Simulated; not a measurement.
# Te2Au (Calaverite): from the listed structure to its properties

The task, for Te2Au (Calaverite): relax cell and atoms and compute bands, density of states and charges.

Method: DFT LDA, scalar-relativistic, plane waves, PAW.

## 1. The system as given

Symmetry: Pc, No. 7, monoclinic system. Conventional cell: a = 8.760 Å, b = 4.410 Å, c = 10.150 Å, α = 90.00°, β = 125.20°, γ = 90.00°. Around Te (site symmetry 1) lie 3 Au at 2.67 to 3.03 Å. Te (site symmetry 1) is surrounded by 2 Au at 2.69 to 2.83 Å and 1 Te at 2.87 Å. Te (site symmetry 1) has 2 Au at 2.65 to 2.77 Å in its first shell of neighbours. Te (site symmetry 1) is surrounded by 2 Au at 2.69 to 2.81 Å and 1 Te at 2.87 Å. Au (site symmetry 1) is surrounded by 6 Te at 2.65 to 3.13 Å. Au (site symmetry 1) is surrounded by 4 Te at 2.67 to 2.81 Å.

Structure file:

```xyz
12
Lattice="8.7600 0.0000 0.0000 0.0000 4.4100 0.0000 -5.8508 0.0000 8.2940" Properties=species:S:1:pos:R:3 pbc="T T T"
Te    4.8401    4.3491    4.7508
Te    7.7655    0.0609    0.6038
Te    0.9449    0.2293    5.5960
Te    3.8703    4.1807    1.4490
Te   -1.9589    1.9686    3.4910
Te   -4.8843    2.4414    7.6380
Te    1.9293    2.4630    2.6831
Te   -0.9961    1.9470    6.8301
Au    5.8279    2.1777    1.0309
Au    2.9025    2.2323    5.1780
Au   -2.9534    4.3840    7.2415
Au   -0.0280    0.0260    3.0945
```

The structure comes from the Crystallography Open Database.

## 2. Quick check of gap, pressure and forces

input.yaml

```yaml
crystal:
  lattice:
    - [8.76, 0.0, 0.0]
    - [0.0, 4.41, 0.0]
    - [-5.8507880091, 0.0, 8.2940207181]
  atoms:
    - { symbol: Te, position: [0.9351, 0.9862, 0.5728] }
    - { symbol: Te, position: [0.9351, 0.0138, 0.0728] }
    - { symbol: Te, position: [0.5585, 0.052, 0.6747] }
    - { symbol: Te, position: [0.5585, 0.948, 0.1747] }
    - { symbol: Te, position: [0.0575, 0.4464, 0.4209] }
    - { symbol: Te, position: [0.0575, 0.5536, 0.9209] }
    - { symbol: Te, position: [0.4363, 0.5585, 0.3235] }
    - { symbol: Te, position: [0.4363, 0.4415, 0.8235] }
    - { symbol: Au, position: [0.7483, 0.4938, 0.1243] }
    - { symbol: Au, position: [0.7483, 0.5062, 0.6243] }
    - { symbol: Au, position: [0.246, 0.9941, 0.8731] }
    - { symbol: Au, position: [0.246, 0.0059, 0.3731] }
basis:
  ecutwfc: 420
kpoints:
  mp_grid: { grid: [4, 4, 2] }
hamiltonian:
  xc: lda
scf:
  occupations: { method: gaussian, width: 0.1 }
output:
  forces: true
  stress: true
  eigenvalues: true
```

Launch:

```sh
$ dft run input.yaml --threads 8 --pin off --max-ram 22528MiB --backend cpu --events-out ev --progress --plain --runs-dir out
```

The log of the run, shortened:

```text
[...]
SCF converged after 7 iterations
Free energy (F): -106078.382939 eV
[...]
E sigma→0 (E₀):  -106078.373182 eV
Entropy (-TS):   -0.019513 eV (-1.626 meV/atom)
Fermi energy:    11.768858 eV
[...]
--- Forces (eV/Å), atoms counted from 1 ---
  atom   1  Te    -0.10035325    -0.00260170     0.00519058
  atom   2  Te    -0.10035325     0.00260170     0.00519058
  atom   3  Te     0.07962909    -0.03681149    -0.05066958
  atom   4  Te     0.07962909     0.03681149    -0.05066958
  atom   5  Te     0.08334177     0.01206372     0.06609770
  atom   6  Te     0.08334177    -0.01206372     0.06609770
  atom   7  Te    -0.15930810     0.11089480     0.08186163
  atom   8  Te    -0.15930810    -0.11089480     0.08186163
[...]
--- Stress (GPa, compression-positive) ---
       -2.038596       0.000000       0.204926
        0.000000      -3.312075       0.000000
        0.204926       0.000000      -1.721989
  P = ⅓ Tr σ = -2.3576 GPa (-23.576 kbar)
--- Band table (eV; the first three rows and the last of 18) ---
[...]
```

Wall time 16 s (8 threads of Arm Neoverse V1, shared host); peak memory 1.7 GiB.

Read-out: pressure -2.4 GPa, largest force 0.21 eV/Å, gap on this mesh none (metal). By this gap the next run takes a mesh of 6×8×4.

## 3. Full relaxation

input.yaml, as its differences from that of step 2:

```diff
@@ -21,3 +21,3 @@
 kpoints:
-  mp_grid: { grid: [4, 4, 2] }
+  mp_grid: { grid: [6, 8, 4] }
 hamiltonian:
@@ -30 +30,6 @@
   eigenvalues: true
+relax:
+  adjacent_minimum: "off"
+  f_tol: 0.005
+  max_steps: 80
+  cell: { stress_tol: 0.05 }
```

Launch:

```sh
$ dft run input.yaml --threads 8 --pin off --max-ram 22528MiB --backend cpu --events-out ev --progress --plain --runs-dir out
```

The log of the run:

```text
Warning: RAYON_NUM_THREADS=8 ignored (pool sized by the plan → 8); use --threads N
Engine: dft, aarch64-unknown-linux-gnu
Pseudopotentials: kind: paw
Pseudopotential: Te, paw, valence charge 16, recommended cutoff 420 eV (normal), Te.paw
Pseudopotential: Au, paw, valence charge 19, recommended cutoff 420 eV (normal), Au.paw
Functional definition: SPW92
  exchange = slater_x
  correlation = pw_c
Crystal: 12 atoms, lattice volume = 320.411 Å³
Basis set: ecut = 420 eV, 6291 PW (Γ)
Bands: 123, of which v1, the nominal top of the filled ones, is band 102 counted from 1 (101 counted from 0)
Symmetry: 2 space group operations
Space group: Pc (ITA 7), of the structure as read, at distance tolerance 6.8e-5 Å
k-points: 70 of 192 (time reversal used)
Non-local potential: Te, projectors of the file, l = 0: 2, l = 1: 2, l = 2: 2, l = 3: 2
Non-local potential: Au, projectors of the file, l = 0: 3, l = 1: 2, l = 2: 2, l = 3: 1
PAW form: soft (Blöchl's): semilocal exchange-correlation on the pseudo side does not see the compensation charge
PAW frozen core: Te, regenerated for the run's functional, and the local potential with it (the file was generated under x = pbe(κ = 0.804, μ = 0.2195149727645171), c = pbe(β = 0.06672455060314922))
PAW frozen core: Au, regenerated for the run's functional, and the local potential with it (the file was generated under x = pbe(κ = 0.804, μ = 0.2195149727645171), c = pbe(β = 0.06672455060314922))
PAW one-centre angular grid: Te, 590 points (default); XC on 64 Gauss nodes
PAW one-centre angular grid: Au, 590 points (default); XC on 64 Gauss nodes
Initial density: superposition of atomic densities (neutral atoms: chi_scale 0, normalization atom), corrected by the library's trained network
Initial wavefunctions: pseudopotential atomic-orbital guess
Functional: x = slater, c = lda
SCF iter   1: F=—  HF=-106078.375155 eV  |F-HF|=—  |Δ(HF+E_count)|=         —  Δρ=5.57e-3  dr2=4.97e-2  ethr=1.77e-3  ⟨swp⟩=6.2  Hψ=32605  notcnv=0  defer=366
preconditioner: auto → LDOS  [metal: Δε(μ)=0.022 eV  Ē_g=9.164 eV  σ=0.100 eV  W_gap=0.12  n_scr=82 (ndim 8)  ℏωp=19.9 eV  f_vac=0.017  D(μ)=3.66/eV (n_scr^D=10)  β→1.0]
SCF iter   2: F=—  HF=-106078.364129 eV  |F-HF|=—  |Δ(HF+E_count)|=   1.10e-2  Δρ=2.08e-3  dr2=1.44e-2  ethr=2.44e-5  ⟨swp⟩=2.0  Hψ=16030  notcnv=0  defer=419
SCF iter   3: F=—  HF=-106078.357728 eV  |F-HF|=—  |Δ(HF+E_count)|=   6.40e-3  Δρ=6.00e-4  dr2=1.10e-3  ethr=7.08e-6  ⟨swp⟩=2.0  Hψ=14506  notcnv=0  defer=419
SCF iter   4: F=—  HF=-106078.357369 eV  |F-HF|=—  |Δ(HF+E_count)|=   3.59e-4  Δρ=9.69e-5  dr2=3.09e-5  ethr=5.42e-7  ⟨swp⟩=2.0  Hψ=14227  notcnv=0  defer=419
SCF iter   5: F=—  HF=-106078.357247 eV  |F-HF|=—  |Δ(HF+E_count)|=   1.22e-4  Δρ=2.06e-5  dr2=1.26e-6  ethr=1.51e-8  ⟨swp⟩=2.0  Hψ=13681  notcnv=0  defer=419
SCF iter   6: F=—  HF=-106078.357247 eV  |F-HF|=—  |Δ(HF+E_count)|=   1.96e-8  Δρ=6.63e-6  dr2=1.47e-7  ethr=4.90e-11  ⟨swp⟩=12.5  Hψ=45900  notcnv=0
SCF iter   7: F=-106078.357247 eV  HF=-106078.357247 eV  |F-HF|=1.78e-9  |Δ(HF+E_count)|=   3.13e-9  Δρ=1.80e-6  dr2=6.98e-9  ethr=4.90e-11  ⟨swp⟩=4.0  Hψ=26391  notcnv=0
SCF 1 converged in 7 iterations: F = -106078.357247 eV  dr2 = 6.98e-9
relax step   1: F+E_penalty+E_count = -106078.35724716 eV  Δ(F+E_penalty+E_count) = +0.000e0 eV  max|allowed force component| = 1.704e-1 eV/Å  Δτ_max = 0.0000 Å  P = -2.401 GPa  Ω = 320.411 Å³  (7 SCF iters, dr2 threshold 1.00e-7 eV, accepted)
[... from here on, the SCF cycles and remarks between the steps are left out ...]
relax step   2: F+E_penalty+E_count = -106078.33716843 eV  Δ(F+E_penalty+E_count) = +2.008e-2 eV  max|allowed force component| = 4.093e-1 eV/Å  Δτ_max = 0.0996 Å  P = +4.973 GPa  Ω = 288.497 Å³  energy of the carried Pulay correction = +8.649e-3 eV  (8 SCF iters, dr2 threshold 1.20e-6 eV, rejected (line search))
relax step   3: F+E_penalty+E_count = -106078.52491787 eV  Δ(F+E_penalty+E_count) = -1.677e-1 eV  max|allowed force component| = 1.410e-1 eV/Å  Δτ_max = 0.0413 Å  P = -0.263 GPa  Ω = 308.351 Å³  energy of the carried Pulay correction = +3.165e-3 eV  (12 SCF iters, accepted)
relax step   4: F+E_penalty+E_count = -106078.62269746 eV  Δ(F+E_penalty+E_count) = -9.778e-2 eV  max|allowed force component| = 1.862e-1 eV/Å  Δτ_max = 0.0871 Å  P = +0.173 GPa  Ω = 301.138 Å³  energy of the carried Pulay correction = +5.117e-3 eV  (7 SCF iters, dr2 threshold 1.20e-6 eV, accepted)
relax step   5: F+E_penalty+E_count = -106078.63707479 eV  Δ(F+E_penalty+E_count) = -1.438e-2 eV  max|allowed force component| = 1.628e-1 eV/Å  Δτ_max = 0.1463 Å  P = +1.942 GPa  Ω = 292.524 Å³  energy of the carried Pulay correction = +7.508e-3 eV  (7 SCF iters, dr2 threshold 1.20e-6 eV, accepted)
relax step   6: F+E_penalty+E_count = -106078.71807522 eV  Δ(F+E_penalty+E_count) = -8.100e-2 eV  max|allowed force component| = 2.899e-2 eV/Å  Δτ_max = 0.0934 Å  P = +0.066 GPa  Ω = 297.724 Å³  energy of the carried Pulay correction = +6.056e-3 eV  (6 SCF iters, dr2 threshold 1.20e-6 eV, accepted)
relax step   7: F+E_penalty+E_count = -106078.72059642 eV  Δ(F+E_penalty+E_count) = -2.521e-3 eV  max|allowed force component| = 1.704e-2 eV/Å  Δτ_max = 0.0200 Å  P = -0.045 GPa  Ω = 298.266 Å³  energy of the carried Pulay correction = +5.906e-3 eV  (6 SCF iters, dr2 threshold 1.47e-7 eV, accepted)
relax step   8: F+E_penalty+E_count = -106078.72115319 eV  Δ(F+E_penalty+E_count) = -5.568e-4 eV  max|allowed force component| = 2.518e-3 eV/Å  Δτ_max = 0.0065 Å  P = +0.012 GPa  Ω = 297.964 Å³  energy of the carried Pulay correction = +5.990e-3 eV  (5 SCF iters, dr2 threshold 4.50e-8 eV, accepted)
relax step   9: F+E_penalty+E_count = -106078.71553840 eV  Δ(F+E_penalty+E_count) = +5.615e-3 eV  max|allowed force component| = 2.374e-3 eV/Å  Δτ_max = 0.0000 Å  P = +0.009 GPa  Ω = 297.964 Å³  stress off target by 3.30e-2 GPa  SCF on the basis re-selected at this cell (its energy is not comparable with the rows above)  (6 SCF iters)
basis re-selected at this cell: Δ(F+E_penalty+E_count) = +5.615e-3 eV, ΔP = -0.003 GPa vs the last step (what re-selecting the basis moved, of the pressure what is left beyond the Pulay correction that the steps carried, after the strain that the cell walked since its last selection, with what the two solves' SCF thresholds leave and, on support functions, any second-order correction that the steps lacked; it is no measure of the basis error at this ecutwfc). This SCF's stress stands 3.30e-2 GPa from its target on what of the cell is left free (relax.cell.stress_tol is 5.00e-2 GPa) and its largest allowed force component is 2.37e-3 eV/Å (relax.f_tol is 5.00e-3 eV/Å): within both
SCF converged after 6 iterations
Free energy (F): -106078.715538 eV
Harris-Foulkes:  -106078.715538 eV  (|F-HF|=2.91e-11)
Internal energy: -106078.689011 eV  (E = F + TS)
E sigma→0 (E₀):  -106078.702275 eV
Entropy (-TS):   -0.026528 eV (-2.211 meV/atom)
Fermi energy:    13.160031 eV
--- Per-component energies (eV) ---
  E_band       = -3036.382335
  E_kinetic    = 3881.223848
  E_local      = -17904.834387  (includes V_loc(G=0)·N_el)
  E_nonlocal   = -2119.429523
  E_hartree    = 9789.689758
  E_xc         = -1904.856648
  E_vxc        = -1948.223254  (∫ρ·V_xc dr)
  E_paw        = -73770.726367  (= ΣΔE_a)
  E_vpaw       = -4524.502790  (= ΣTr[D̂ρ^β])
  E_aug_tail   = 0.003558  (compensation charges beyond the density's cutoff)
  E_ewald      = -24057.279411
  E_core_change = 7.520160  (= ΣΔE_core)
  E_smearing   = -0.026528  (= −TS)
  E_closure    = 0.000000  (closes the sum)
  Σ components = -106078.715538   (vs F -106078.715538, Δ=0.00e0)
--- Forces (eV/Å), atoms counted from 1 ---
  atom   1  Te    -0.00041600    -0.00026025     0.00233756
  atom   2  Te    -0.00041600     0.00026025     0.00233756
  atom   3  Te    -0.00045208     0.00007900    -0.00237379
  atom   4  Te    -0.00045208    -0.00007900    -0.00237379
  atom   5  Te     0.00078240    -0.00016769    -0.00230274
  atom   6  Te     0.00078240     0.00016769    -0.00230274
  atom   7  Te    -0.00006364     0.00001350     0.00221824
  atom   8  Te    -0.00006364    -0.00001350     0.00221824
  atom   9  Au    -0.00027631    -0.00037890    -0.00030303
  atom  10  Au    -0.00027631     0.00037890    -0.00030303
  atom  11  Au     0.00042548    -0.00037011     0.00042353
  atom  12  Au     0.00042548     0.00037011     0.00042353
  max |Σ_I F_I| component: 4.70e-7 eV/Å
--- Stress (GPa, compression-positive) ---
        0.024632      -0.000000       0.001863
       -0.000000      -0.030346      -0.000000
        0.001863      -0.000000       0.032574
  P = ⅓ Tr σ = 0.0090 GPa (0.090 kbar)
--- Band table (eV; the first three rows and the last of 70) ---
  k-point 0: bands = ["-93.2269", "-93.2269", "-93.2267", "-93.2267", "-44.5574", "-44.5573", "-44.5571", "-44.5570", "-44.5549", "-44.5543", "-44.5541", "-44.5536", "-44.4977", "-44.4977", "-44.4975", "-44.4975", "-24.1294", "-24.1245", "-24.1245", "-24.1218", "-24.1212", "-24.1198", "-24.1186", "-24.1185", "-24.1140", "-24.1091", "-24.1090", "-24.1070", "-24.1057", "-24.1017", "-24.1016", "-24.0997", "-24.0996", "-24.0991", "-24.0988", "-24.0972", "-24.0971", "-24.0947", "-24.0932", "-24.0898", "-24.0898", "-24.0889", "-24.0857", "-24.0847", "-24.0846", "-24.0841", "-24.0840", "-24.0825", "-24.0805", "-24.0804", "-24.0795", "-24.0793", "-24.0751", "-24.0750", "-24.0749", "-24.0748", "-0.7336", "0.6582", "0.6588", "1.0640", "1.2869", "1.2871", "1.5663", "2.9192", "6.4563", "6.5258", "6.8887", "6.8889", "7.1552", "7.1583", "7.3289", "7.3292", "7.4571", "7.4573", "7.5864", "7.8357", "8.3251", "8.3253", "8.3525", "8.3527", "8.3953", "8.4050", "8.6138", "8.6983", "8.9823", "8.9824", "9.3647", "9.3785", "9.4604", "9.5589", "10.4345", "11.0246", "11.0250", "11.6200", "11.6203", "12.1394", "12.1838", "12.1842", "12.6339", "12.7598", "12.7766", "12.8754", "13.0580", "13.0583", "13.6727", "13.6730", "14.2206", "15.2175", "15.7670", "15.7671", "16.1750", "16.2836", "16.7623", "17.8711", "18.0778", "18.0782", "18.4352", "18.7011", "19.0159", "19.0875", "19.9240", "19.9240", "20.1149"]
[... 3 lines left out ...]
--- Relaxed structure (8 steps of the walk, 7 accepted, 1 SCFs on fresh bases) ---
  F+E_penalty+E_count = -106078.71553840 eV   max|allowed force component| = 2.374e-3 eV/Å   (the final SCF, on the basis selected at the relaxed cell)
  cell:  # Å, volume = 297.9642 Å³
    - [8.758547999352212, 0.0, -0.003380495948826997]
    - [0.0, 4.1316559871360425, 0.0]
    - [-5.853018894426226, 0.0, 8.236201131411283]
  atoms:
    - { symbol: Te, position: [0.9115949880693948, 1.00002720241656, 0.5612614326859087] }
    - { symbol: Te, position: [0.9115949880693947, -2.7202416560043253e-5, 0.06126143268590884] }
    - { symbol: Te, position: [0.5823168095053954, -5.4795975940601906e-5, 0.6851665185636042] }
    - { symbol: Te, position: [0.5823168095053953, 1.0000547959759405, 0.18516651856360433] }
    - { symbol: Te, position: [0.08229901050221905, 0.5000039957729311, 0.43517242692933317] }
    - { symbol: Te, position: [0.0822990105022191, 0.4999960042270688, 0.9351724269293332] }
    - { symbol: Te, position: [0.4115916917876122, 0.49995796049383967, 0.31126767288077795] }
    - { symbol: Te, position: [0.4115916917876123, 0.5000420395061603, 0.811267672880778] }
    - { symbol: Au, position: [0.7469594606514129, 0.5000239633709799, 0.12321936141658954] }
    - { symbol: Au, position: [0.7469594606514134, 0.49997603662902, 0.6232193614165895] }
    - { symbol: Au, position: [0.24693803948396514, 1.0000278846236366, 0.873212587523786] }
    - { symbol: Au, position: [0.24693803948396512, -2.7884623636766363e-5, 0.3732125875237859] }
```

Wall time 9.4 min (8 threads of Arm Neoverse V1, shared host); peak memory 3.1 GiB.

Relaxation path:

```csv
step,energy from step 1 (eV/cell),largest force component (eV/Å),pressure (GPa),volume (Å³)
1,0.0000,0.1704,-2.40,320.41
2,0.0201,0.4093,4.97,288.50
3,-0.1677,0.1410,-0.26,308.35
4,-0.2654,0.1862,0.17,301.14
5,-0.2798,0.1628,1.94,292.52
6,-0.3608,0.0290,0.07,297.72
7,-0.3633,0.0170,-0.04,298.27
8,-0.3639,0.0025,0.01,297.96
9,-0.3583,0.0024,0.01,297.96
```

Step 1 is the start. Step 9 repeats the geometry before it on a plane-wave basis chosen anew for that cell, so its energy need not be comparable with the rows above. Step 2 was tried and not accepted.

|  | before | after | change |
| --- | --- | --- | --- |
| a (Å) | 8.760 | 8.759 | 0.0 % |
| b (Å) | 4.410 | 4.132 | -6.3 % |
| c (Å) | 10.150 | 10.104 | -0.5 % |
| β (°) | 125.20 | 125.42 | +0.2 % |
| volume (Å³/atom) | 26.70 | 24.83 | -7.0 % |
| shortest distance (Å) | 2.654 | 2.790 | +5.1 % |
| space group (0.01 Å) | Pc | C2/m | changed |

(Part 1 of 2 ends here.)
